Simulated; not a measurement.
# CrO2: what a guessed cell relaxes into, part 2 of 4

Aim: relax a trial structure of CrO2 and see where it ends.

DFT PBE+D3(BJ), scalar-relativistic, plane waves, PAW.

## 3. A loose first relaxation

Contents of input.yaml:

```yaml
crystal:
  lattice:
    - [3.13192684, 0.0, 0.0]
    - [0.0, 3.13192684, 0.0]
    - [0.0, 0.0, 6.75354604]
  atoms:
    - { symbol: Cr, position: [0.0, 0.0, 0.0], spin: 3.0 }
    - { symbol: O, position: [0.0, 0.0, 0.30676818] }
    - { symbol: O, position: [0.0, 0.0, 0.69323182] }
basis:
  ecutwfc: 420
kpoints:
  mp_grid: { grid: [6, 6, 4] }
hamiltonian:
  xc: pbe
  dispersion: d3bj
scf:
  occupations: { method: gaussian, width: 0.1 }
  lower_state_search: "off"
output:
  forces: true
  stress: true
  eigenvalues: true
  populations: true
magnetization:
  spin_polarized: true
relax:
  adjacent_minimum: "off"
  f_tol: 0.04
  max_steps: 70
  cell: { stress_tol: 0.4 }
```

Started as:

```bash
> dft run input.yaml --threads 1 --pin off --max-ram 2560MiB --backend cpu --events-out ev --progress --plain --runs-dir out
```

Output:

```text
Warning: RAYON_NUM_THREADS=1 ignored (pool sized by the plan → 1); use --threads N
Engine: dft, x86_64-unknown-linux-gnu
Pseudopotentials: kind: paw
Pseudopotential: Cr, paw, valence charge 14, recommended cutoff 420 eV (normal), Cr.paw
Pseudopotential: O, paw, valence charge 6, recommended cutoff 420 eV (normal), O.paw
Functional definition: PBE
  parameter kappa = 0.804
  parameter beta = 0.06672455060314922
  exchange = pbe_x(kappa = kappa, mu = beta*pi^2/3)
  correlation = pbe_c(beta = beta)
Crystal: 3 atoms, lattice volume = 66.245 Å³
Basis set: ecut = 420 eV, 1303 PW (Γ), exchange–correlation on 48×48×96 points (8 copies of the dense FFT grid, shifted against one another)
Bands: 19, of which v1, the nominal top of the filled ones, is band 13 counted from 1 (12 counted from 0)
Symmetry: 16 space group operations
Space group: P4/mmm (ITA 123), of the structure as read, at distance tolerance 4.0e-5 Å
Magnetic group: BNS 123.339 (UNI 999), of the structure as read, at distance tolerance 4.0e-5 Å
k-points: 30 of 144
Non-local potential: Cr, projectors of the file, l = 0: 3, l = 1: 2, l = 2: 3, l = 3: 1
Non-local potential: O, projectors of the file, l = 0: 2, l = 1: 2, l = 2: 1
PAW form: soft (Blöchl's): semilocal exchange-correlation on the pseudo side does not see the compensation charge
PAW one-centre angular grid: Cr, 590 points (default); XC on 64 Gauss nodes
PAW one-centre angular grid: O, 110 points (default); XC on 64 Gauss nodes
Initial density: superposition of atomic densities (chi_scale 0.1, normalization cell, long waves 37 % of neutral atoms (reshape's long-wave potential 1.37 eV rms, cloud 2.05 Å wide))
Starting moments: Σ|m| = 3 μB on 1 of 3 sites
Initial wavefunctions: pseudopotential atomic-orbital guess
Functional: x = pbe(κ = 0.804, μ = 0.2195149727645171), c = pbe(β = 0.06672455060314922)
SCF iter   1: F=—  HF=-4512.935797 eV  |F-HF|=—  |Δ(HF+E_count)|=         —  Δρ=2.75e-1 (↑1.89e-1 ↓2.75e-1)  dr2=2.52e2  dr2_m=2.42e0  M=0.629 μB ∫|m|=1.159 μB  β_m=0.30  ethr=3.10e-3  ⟨swp⟩=5.2  Hψ=5006  notcnv=0
preconditioner: auto → none  [metal: Δε(μ)=0.036 eV  Ē_g=7.154 eV  σ=0.100 eV  W_gap=0.20  n_scr=16 (ndim 8)  ℏωp=19.4 eV  f_vac=0.170  D(μ)=3.84/eV (n_scr^D=38)  sad-step TF]
SCF iter   2: F=—  HF=-4525.176327 eV  |F-HF|=—  |Δ(HF+E_count)|=    1.22e1  Δρ=2.77e-1 (↑2.77e-1 ↓1.54e-1)  dr2=1.50e2  dr2_m=3.86e0  M=0.770 μB ∫|m|=0.905 μB  β_m=0.30  ethr=3.10e-3  ⟨swp⟩=4.0  Hψ=3574  notcnv=0  defer=56
Mixer restart at iter 2: flushing history
spin-set hold released at iteration 2 (the charge has settled, or the pull on large starting moments outlasts its swing): the magnetisation degrees of freedom join the quasi-Newton model from the next iteration; the mixer history was flushed
SCF iter   3: F=—  HF=-4600.703088 eV  |F-HF|=—  |Δ(HF+E_count)|=    7.55e1  Δρ=4.57e-1 (↑3.43e-1 ↓4.57e-1)  dr2=8.16e2  dr2_m=2.95e0  M=0.227 μB ∫|m|=0.241 μB  β_m=0.17  ethr=3.10e-3  ⟨swp⟩=4.4  Hψ=4313  notcnv=0  defer=70  recentre
SCF iter   4: F=—  HF=-4507.840343 eV  |F-HF|=—  |Δ(HF+E_count)|=    9.29e1  Δρ=1.51e-1 (↑1.51e-1 ↓1.03e-1)  dr2=5.63e1  dr2_m=7.68e-1  M=1.251 μB ∫|m|=1.749 μB  β_m=0.20  ethr=3.10e-3  ⟨swp⟩=3.9  Hψ=3615  notcnv=0  defer=71
SCF iter   5: F=—  HF=-4517.228087 eV  |F-HF|=—  |Δ(HF+E_count)|=    9.39e0  Δρ=2.94e-1 (↑2.25e-1 ↓2.94e-1)  dr2=3.23e2  dr2_m=1.21e0  M=0.178 μB ∫|m|=0.625 μB  β_m=0.21  ethr=3.10e-3  ⟨swp⟩=3.1  Hψ=3206  notcnv=0  defer=57  recentre
SCF iter   6: F=—  HF=-4507.209575 eV  |F-HF|=—  |Δ(HF+E_count)|=    1.00e1  Δρ=1.19e-1 (↑1.19e-1 ↓1.00e-1)  dr2=5.34e1  dr2_m=1.36e-1  M=1.218 μB ∫|m|=1.623 μB  β_m=0.21  ethr=3.10e-3  ⟨swp⟩=3.0  Hψ=2945  notcnv=0  defer=54
SCF iter   7: F=—  HF=-4505.564888 eV  |F-HF|=—  |Δ(HF+E_count)|=    1.64e0  Δρ=1.32e-1 (↑1.32e-1 ↓9.86e-2)  dr2=6.06e1  dr2_m=1.86e-1  M=0.731 μB ∫|m|=2.068 μB  β_m=0.17  ethr=3.10e-3  ⟨swp⟩=3.1  Hψ=2779  notcnv=0  defer=49
SCF iter   8: F=—  HF=-4504.197314 eV  |F-HF|=—  |Δ(HF+E_count)|=    1.37e0  Δρ=3.60e-2 (↑2.42e-2 ↓3.60e-2)  dr2=4.54e-1  dr2_m=5.16e-1  M=1.238 μB ∫|m|=2.607 μB  β_m=0.58  ethr=3.10e-3  ⟨swp⟩=2.3  Hψ=1866  notcnv=0  defer=37
SCF iter   9: F=—  HF=-4504.660603 eV  |F-HF|=—  |Δ(HF+E_count)|=   4.63e-1  Δρ=6.04e-2 (↑3.07e-2 ↓6.04e-2)  dr2=1.02e1  dr2_m=1.53e-1  M=1.219 μB ∫|m|=2.492 μB  β_m=0.62  ethr=1.75e-3  ⟨swp⟩=2.4  Hψ=2018  notcnv=0  defer=36  recentre
SCF iter  10: F=—  HF=-4504.448559 eV  |F-HF|=—  |Δ(HF+E_count)|=   2.12e-1  Δρ=5.15e-2 (↑1.09e-2 ↓5.15e-2)  dr2=3.06e0  dr2_m=4.64e-1  M=1.135 μB ∫|m|=2.950 μB  β_m=0.80  ethr=1.75e-3  ⟨swp⟩=2.5  Hψ=1814  notcnv=0  defer=45
SCF iter  11: F=—  HF=-4504.584572 eV  |F-HF|=—  |Δ(HF+E_count)|=   1.36e-1  Δρ=3.36e-2 (↑2.90e-2 ↓3.36e-2)  dr2=1.52e-1  dr2_m=5.32e-1  M=0.791 μB ∫|m|=3.662 μB  β_m=0.90  ethr=1.75e-3  ⟨swp⟩=2.1  Hψ=1561  notcnv=0  defer=51
SCF iter  12: F=—  HF=-4504.710021 eV  |F-HF|=—  |Δ(HF+E_count)|=   1.25e-1  Δρ=3.35e-2 (↑3.35e-2 ↓2.98e-2)  dr2=8.29e-2  dr2_m=5.81e-1  M=0.596 μB ∫|m|=4.155 μB  β_m=0.27  ethr=5.85e-4  ⟨swp⟩=2.1  Hψ=1773  notcnv=0  defer=54
SCF iter  13: F=—  HF=-4505.139925 eV  |F-HF|=—  |Δ(HF+E_count)|=   4.30e-1  Δρ=5.95e-2 (↑4.30e-2 ↓5.95e-2)  dr2=1.15e1  dr2_m=2.84e-1  M=1.204 μB ∫|m|=3.592 μB  β_m=0.66  ethr=3.19e-4  ⟨swp⟩=2.1  Hψ=2031  notcnv=0  defer=54  recentre
SCF iter  14: F=—  HF=-4505.020507 eV  |F-HF|=—  |Δ(HF+E_count)|=   1.19e-1  Δρ=5.15e-2 (↑2.34e-2 ↓5.15e-2)  dr2=6.39e0  dr2_m=2.32e-1  M=1.244 μB ∫|m|=3.888 μB  β_m=0.83  ethr=3.19e-4  ⟨swp⟩=2.5  Hψ=2231  notcnv=0  defer=53
SCF iter  15: F=—  HF=-4504.901224 eV  |F-HF|=—  |Δ(HF+E_count)|=   1.19e-1  Δρ=4.23e-2 (↑7.45e-3 ↓4.23e-2)  dr2=1.81e0  dr2_m=2.95e-1  M=1.264 μB ∫|m|=4.350 μB  β_m=0.09  ethr=3.19e-4  ⟨swp⟩=2.1  Hψ=1951  notcnv=0  defer=53
SCF iter  16: F=—  HF=-4504.984667 eV  |F-HF|=—  |Δ(HF+E_count)|=   8.34e-2  Δρ=3.04e-2 (↑2.56e-2 ↓3.04e-2)  dr2=8.87e-2  dr2_m=4.48e-1  M=1.267 μB ∫|m|=5.115 μB  β_m=0.08  ethr=3.19e-4  ⟨swp⟩=2.2  Hψ=2259  notcnv=0  defer=47
SCF iter  17: F=—  HF=-4505.172278 eV  |F-HF|=—  |Δ(HF+E_count)|=   1.88e-1  Δρ=2.67e-2 (↑1.68e-2 ↓2.67e-2)  dr2=1.52e-1  dr2_m=2.26e-1  M=1.264 μB ∫|m|=5.511 μB  β_m=0.20  ethr=3.19e-4  ⟨swp⟩=2.3  Hψ=2091  notcnv=0  defer=46
SCF iter  18: F=—  HF=-4505.145643 eV  |F-HF|=—  |Δ(HF+E_count)|=   2.66e-2  Δρ=2.29e-2 (↑1.78e-2 ↓2.29e-2)  dr2=3.03e-1  dr2_m=1.82e-1  M=1.264 μB ∫|m|=6.544 μB  β_m=0.43  ethr=3.19e-4  ⟨swp⟩=2.3  Hψ=2341  notcnv=0  defer=42
SCF iter  19: F=—  HF=-4505.278868 eV  |F-HF|=—  |Δ(HF+E_count)|=   1.33e-1  Δρ=8.63e-3 (↑8.63e-3 ↓7.60e-3)  dr2=1.32e-1  dr2_m=8.98e-3  M=1.334 μB ∫|m|=6.285 μB  β_m=0.54  ethr=3.19e-4  ⟨swp⟩=2.1  Hψ=2402  notcnv=0  defer=40
SCF iter  20: F=—  HF=-4505.284365 eV  |F-HF|=—  |Δ(HF+E_count)|=   5.50e-3  Δρ=7.18e-3 (↑7.18e-3 ↓1.94e-3)  dr2=3.95e-2  dr2_m=1.08e-2  M=1.354 μB ∫|m|=6.109 μB  β_m=0.61  ethr=3.19e-4  ⟨swp⟩=2.0  Hψ=1481  notcnv=0  defer=40
SCF iter  21: F=—  HF=-4505.278147 eV  |F-HF|=—  |Δ(HF+E_count)|=   6.22e-3  Δρ=6.50e-3 (↑5.31e-3 ↓6.50e-3)  dr2=4.58e-3  dr2_m=2.07e-2  M=1.490 μB ∫|m|=6.239 μB  β_m=0.55  ethr=1.52e-4  ⟨swp⟩=2.6  Hψ=1910  notcnv=0  defer=40
SCF iter  22: F=—  HF=-4505.288005 eV  |F-HF|=—  |Δ(HF+E_count)|=   9.86e-3  Δρ=8.46e-4 (↑5.04e-4 ↓8.46e-4)  dr2=2.55e-4  dr2_m=2.01e-4  M=1.463 μB ∫|m|=6.138 μB  β_m=0.77  ethr=1.76e-5  ⟨swp⟩=2.2  Hψ=2275  notcnv=0  defer=40
SCF iter  23: F=—  HF=-4505.288730 eV  |F-HF|=—  |Δ(HF+E_count)|=   7.24e-4  Δρ=8.34e-4 (↑8.34e-4 ↓4.25e-4)  dr2=1.24e-4  dr2_m=2.32e-4  M=1.481 μB ∫|m|=6.147 μB  β_m=0.81  ethr=9.79e-7  ⟨swp⟩=2.0  Hψ=1933  notcnv=0  defer=40
SCF iter  24: F=—  HF=-4505.288811 eV  |F-HF|=—  |Δ(HF+E_count)|=   8.16e-5  Δρ=2.29e-4 (↑2.29e-4 ↓1.08e-4)  dr2=6.94e-5  dr2_m=1.24e-5  M=1.482 μB ∫|m|=6.140 μB  β_m=0.66  ethr=4.79e-7  ⟨swp⟩=2.0  Hψ=1858  notcnv=0  defer=40
SCF iter  25: F=—  HF=-4505.289280 eV  |F-HF|=—  |Δ(HF+E_count)|=   4.69e-4  Δρ=9.89e-5 (↑9.89e-5 ↓8.95e-5)  dr2=5.51e-6  dr2_m=3.86e-6  M=1.481 μB ∫|m|=6.141 μB  β_m=0.78  ethr=2.67e-7  ⟨swp⟩=2.1  Hψ=1687  notcnv=0  defer=40
SCF iter  26: F=—  HF=-4505.289287 eV  |F-HF|=—  |Δ(HF+E_count)|=   6.51e-6  Δρ=2.92e-5 (↑2.63e-5 ↓2.92e-5)  dr2=1.36e-6  dr2_m=7.63e-8  M=1.483 μB ∫|m|=6.141 μB  β_m=0.75  ethr=2.12e-8  ⟨swp⟩=2.0  Hψ=1740  notcnv=0  defer=40
SCF iter  27: F=—  HF=-4505.289286 eV  |F-HF|=—  |Δ(HF+E_count)|=   1.24e-7  Δρ=2.60e-5 (↑2.60e-5 ↓9.05e-6)  dr2=1.15e-6  dr2_m=7.57e-8  M=1.483 μB ∫|m|=6.141 μB  β_m=0.76  ethr=5.22e-9  ⟨swp⟩=2.0  Hψ=1626  notcnv=0  defer=40
SCF iter  28: F=-4505.289286 eV  HF=-4505.289286 eV  |F-HF|=2.03e-9  |Δ(HF+E_count)|=   4.52e-8  Δρ=3.06e-6 (↑3.06e-6 ↓1.88e-6)  dr2=6.84e-9  dr2_m=2.71e-9  M=1.483 μB ∫|m|=6.141 μB  ethr=3.85e-10  ⟨swp⟩=5.5  Hψ=4112  notcnv=0
SCF 1 converged in 28 iterations: F = -4505.289286 eV  dr2 = 6.84e-9
relax step   1: F+E_penalty+E_count = -4505.28928635 eV  Δ(F+E_penalty+E_count) = +0.000e0 eV  max|allowed force component| = 4.495e0 eV/Å  Δτ_max = 0.0000 Å  P = -15.318 GPa  Ω = 66.245 Å³  (28 SCF iters, dr2 threshold 1.00e-7 eV, accepted)
[... from here on, the SCF cycles and remarks between the steps are left out ...]
relax step   2: F+E_penalty+E_count = -4507.56432335 eV  Δ(F+E_penalty+E_count) = -2.275e0 eV  max|allowed force component| = 4.185e0 eV/Å  Δτ_max = 0.1921 Å  P = -13.249 GPa  Ω = 62.398 Å³  energy of the carried Pulay correction = +9.770e-3 eV  (15 SCF iters, dr2 threshold 3.00e-7 eV, accepted)
relax step   3: F+E_penalty+E_count = -4508.24632403 eV  Δ(F+E_penalty+E_count) = -6.820e-1 eV  max|allowed force component| = 4.205e0 eV/Å  Δτ_max = 0.1950 Å  P = +11.631 GPa  Ω = 59.628 Å³  energy of the carried Pulay correction = +1.718e-2 eV  (14 SCF iters, dr2 threshold 3.00e-7 eV, accepted)
relax step   4: F+E_penalty+E_count = -4508.51278358 eV  Δ(F+E_penalty+E_count) = -2.665e-1 eV  max|allowed force component| = 8.122e-1 eV/Å  Δτ_max = 0.0812 Å  P = -2.458 GPa  Ω = 60.511 Å³  energy of the carried Pulay correction = +1.478e-2 eV  (12 SCF iters, dr2 threshold 3.00e-7 eV, accepted)
relax step   5: F+E_penalty+E_count = -4508.57146628 eV  Δ(F+E_penalty+E_count) = -5.868e-2 eV  max|allowed force component| = 9.209e-2 eV/Å  Δτ_max = 0.0697 Å  P = -0.083 GPa  Ω = 58.950 Å³  energy of the carried Pulay correction = +1.904e-2 eV  (13 SCF iters, dr2 threshold 3.00e-7 eV, accepted)
relax step   6: F+E_penalty+E_count = -4508.57887694 eV  Δ(F+E_penalty+E_count) = -7.411e-3 eV  max|allowed force component| = 7.976e-1 eV/Å  Δτ_max = 0.0865 Å  P = +2.349 GPa  Ω = 56.811 Å³  energy of the carried Pulay correction = +2.505e-2 eV  (12 SCF iters, dr2 threshold 3.00e-7 eV, accepted)
relax step   7: F+E_penalty+E_count = -4508.58755514 eV  Δ(F+E_penalty+E_count) = -8.678e-3 eV  max|allowed force component| = 2.283e-1 eV/Å  Δτ_max = 0.0282 Å  P = +0.579 GPa  Ω = 57.892 Å³  energy of the carried Pulay correction = +2.199e-2 eV  (11 SCF iters, dr2 threshold 3.00e-7 eV, accepted)
relax step   8: F+E_penalty+E_count = -4508.58868787 eV  Δ(F+E_penalty+E_count) = -1.133e-3 eV  max|allowed force component| = 9.981e-2 eV/Å  Δτ_max = 0.0076 Å  P = +0.223 GPa  Ω = 57.899 Å³  energy of the carried Pulay correction = +2.197e-2 eV  (8 SCF iters, dr2 threshold 3.00e-7 eV, accepted)
relax step   9: F+E_penalty+E_count = -4508.58947094 eV  Δ(F+E_penalty+E_count) = -7.831e-4 eV  max|allowed force component| = 6.962e-3 eV/Å  Δτ_max = 0.0104 Å  P = -0.004 GPa  Ω = 57.764 Å³  energy of the carried Pulay correction = +2.235e-2 eV  (8 SCF iters, dr2 threshold 3.00e-7 eV, accepted)
relax step  10: F+E_penalty+E_count = -4508.58307451 eV  Δ(F+E_penalty+E_count) = +6.396e-3 eV  max|allowed force component| = 1.066e-2 eV/Å  Δτ_max = 0.0000 Å  P = -0.194 GPa  Ω = 57.764 Å³  stress off target by 3.34e-1 GPa  SCF on the basis re-selected at this cell (its energy is not comparable with the rows above)  (8 SCF iters)
basis re-selected at this cell: Δ(F+E_penalty+E_count) = +6.396e-3 eV, ΔP = -0.190 GPa vs the last step (what re-selecting the basis moved, of the pressure what is left beyond the Pulay correction that the steps carried, after the strain that the cell walked since its last selection, with what the two solves' SCF thresholds leave and, on support functions, any second-order correction that the steps lacked; it is no measure of the basis error at this ecutwfc). The dense FFT grid was sized anew with the basis: this SCF ran on 24×24×40 points, the steps before it on 24×24×48, so part of this shift can come from that change (see relax.cell in the input reference). This SCF's stress stands 3.34e-1 GPa from its target on what of the cell is left free (relax.cell.stress_tol is 4.00e-1 GPa) and its largest allowed force component is 1.07e-2 eV/Å (relax.f_tol is 4.00e-2 eV/Å): within both
SCF converged after 8 iterations
Magnetization: 1.7745 μB (13.8872 up, 12.1128 down)
Absolute magnetization: 3.0135 μB (∫|ρ↑−ρ↓|, with the PAW one-centre terms)
Spin contamination: 0.3303 ħ² per cell (⟨S²⟩ above its minimum at these occupations)
Per-site moments (μB) at R_I (Å): [(1.4665611087697892, 0.6736613125128814), (-0.24869831981199284, 0.6736613125128814), (-0.24869831981199314, 0.6736613125128815)]
Free energy (F): -4508.583075 eV
Harris-Foulkes:  -4508.583075 eV  (|F-HF|=6.33e-10)
Internal energy: -4508.575789 eV  (E = F + TS)
E sigma→0 (E₀):  -4508.579432 eV
Entropy (-TS):   -0.007285 eV (-2.428 meV/atom)
Fermi energy:    1.381952 eV
--- Per-component energies (eV) ---
  E_band       = -458.074900
  E_kinetic    = 681.927852
  E_local      = -3446.988015  (includes V_loc(G=0)·N_el)
  E_nonlocal   = 176.467322
  E_hartree    = 1398.691001
  E_xc         = -281.426537
  E_vxc        = -358.376728  (∫ρ·V_xc dr)
  E_paw        = -1509.733867  (= ΣΔE_a)
  E_vpaw       = -308.492564  (= ΣTr[D̂ρ^β])
  E_aug_tail   = 0.004988  (compensation charges beyond the density's cutoff)
  E_ewald      = -1527.108503
  E_disp       = -0.410030  (pairwise vdW)
  E_smearing   = -0.007285  (= −TS)
  E_closure    = 0.000000  (closes the sum)
  Σ components = -4508.583075   (vs F -4508.583075, Δ=0.00e0)
--- Forces (eV/Å), atoms counted from 1 ---
  atom   1  Cr     0.00000000     0.00000000     0.00000000
  atom   2  O      0.00000000     0.00000000     0.01065717
  atom   3  O      0.00000000     0.00000000    -0.01065717
  max |Σ_I F_I| component: 6.16e-33 eV/Å
--- Stress (GPa, compression-positive) ---
       -0.124188       0.000000       0.000000
        0.000000      -0.124188       0.000000
        0.000000       0.000000      -0.333832
  P = ⅓ Tr σ = -0.1941 GPa (-1.941 kbar)
--- Band table (eV; the first three rows and the last of 60) ---
  k-point 0 ↑: bands = ["-71.1009", "-42.5060", "-42.4784", "-42.4784", "-15.6165", "-14.0898", "-2.9825", "-1.2839", "-1.2839", "-0.8520", "-0.1990", "0.7501", "0.7501", "1.0972", "1.7642", "4.2845", "4.2845", "8.5579", "10.0038"]
  k-point 1 ↑: bands = ["-71.1009", "-42.5060", "-42.4784", "-42.4784", "-15.5114", "-14.2452", "-2.5645", "-1.3276", "-1.3276", "-0.7869", "-0.1988", "0.8586", "0.8586", "1.0639", "1.0973", "4.1970", "4.1970", "8.7564", "9.8554"]
  k-point 2 ↑: bands = ["-71.1009", "-42.5060", "-42.4784", "-42.4784", "-15.3754", "-14.4304", "-2.0245", "-1.3685", "-1.3685", "-0.4535", "-0.1985", "0.0011", "0.9677", "0.9677", "1.0972", "4.1052", "4.1052", "8.8145", "9.8885"]
  k-point 29 ↓: bands = ["-68.9361", "-41.3988", "-39.8826", "-39.8826", "-15.4772", "-14.5603", "-2.0264", "-2.0264", "-1.5941", "-0.4876", "-0.4876", "-0.1372", "2.2318", "4.2277", "4.5598", "4.5598", "6.6729", "9.4261", "9.4261"]
--- Relaxed structure (9 steps of the walk, 9 accepted, 1 SCFs on fresh bases) ---
  F+E_penalty+E_count = -4508.58307451 eV   max|allowed force component| = 1.066e-2 eV/Å   (the final SCF, on the basis selected at the relaxed cell)
  cell:  # Å, volume = 57.7636 Å³
    - [3.1643221387380014, 3.680251625521692e-34, 0.0]
    - [3.3075679166081032e-34, 3.1643221387380014, 0.0]
    - [0.0, 0.0, 5.768896548574835]
  atoms:
    - { symbol: Cr, position: [-7.4564814663219e-37, 1.0008699954794493e-38, 0.0] }
    - { symbol: O, position: [2.977588236551362e-37, -5.004349977397248e-39, 0.28309024431509544] }
    - { symbol: O, position: [4.478893229770537e-37, -5.004349977397248e-39, 0.7169097556849046] }
--- Löwdin populations: 3 sites ---
  site symbol       q [e]    m [muB]
     0     Cr     13.0775     2.3825
     1      O      6.3784    -0.3245
     2      O      6.3784    -0.3245
  spilling = 0.006372 (of n_electrons = 26.000000)
```

It took 76 s on 1 thread of Intel Xeon at 2.70GHz, shared host; peak memory 0.4 GiB.

Relaxation path:

```csv
step,energy from step 1 (eV/cell),largest force component (eV/Å),pressure (GPa),volume (Å³)
1,0.0000,4.4955,-15.32,66.25
2,-2.2750,4.1851,-13.25,62.40
3,-2.9570,4.2049,11.63,59.63
4,-3.2235,0.8122,-2.46,60.51
5,-3.2822,0.0921,-0.08,58.95
6,-3.2896,0.7976,2.35,56.81
7,-3.2983,0.2283,0.58,57.89
8,-3.2994,0.0998,0.22,57.90
9,-3.3002,0.0070,0.00,57.76
10,-3.2938,0.0107,-0.19,57.76
```

Step 1 is the start. Step 10 repeats the geometry before it on a plane-wave basis chosen anew for that cell, so its energy need not be comparable with the rows above.

|  | before | after | change |
| --- | --- | --- | --- |
| a (Å) | 3.132 | 3.164 | +1.0 % |
| b (Å) | 3.132 | 3.164 | +1.0 % |
| c (Å) | 6.754 | 5.769 | -14.6 % |
| volume (Å³/atom) | 22.08 | 19.25 | -12.8 % |
| shortest distance (Å) | 2.072 | 1.633 | -21.2 % |
| space group (0.01 Å) | P4/mmm | P4/mmm | same |

Forces and stress were held to the start's 16 operations: a distortion of lower symmetry was not tested.

Site by site:

```csv
atom,moment in the atom's sphere (μB),Löwdin electrons
Cr1,1.47,13.08
O2,-0.25,6.38
O3,-0.25,6.38
```

The Löwdin counts miss 0.17 of the 26 electrons, which the atomic orbitals do not span, so they are no charges.

(Part 2 of 4 ends here.)
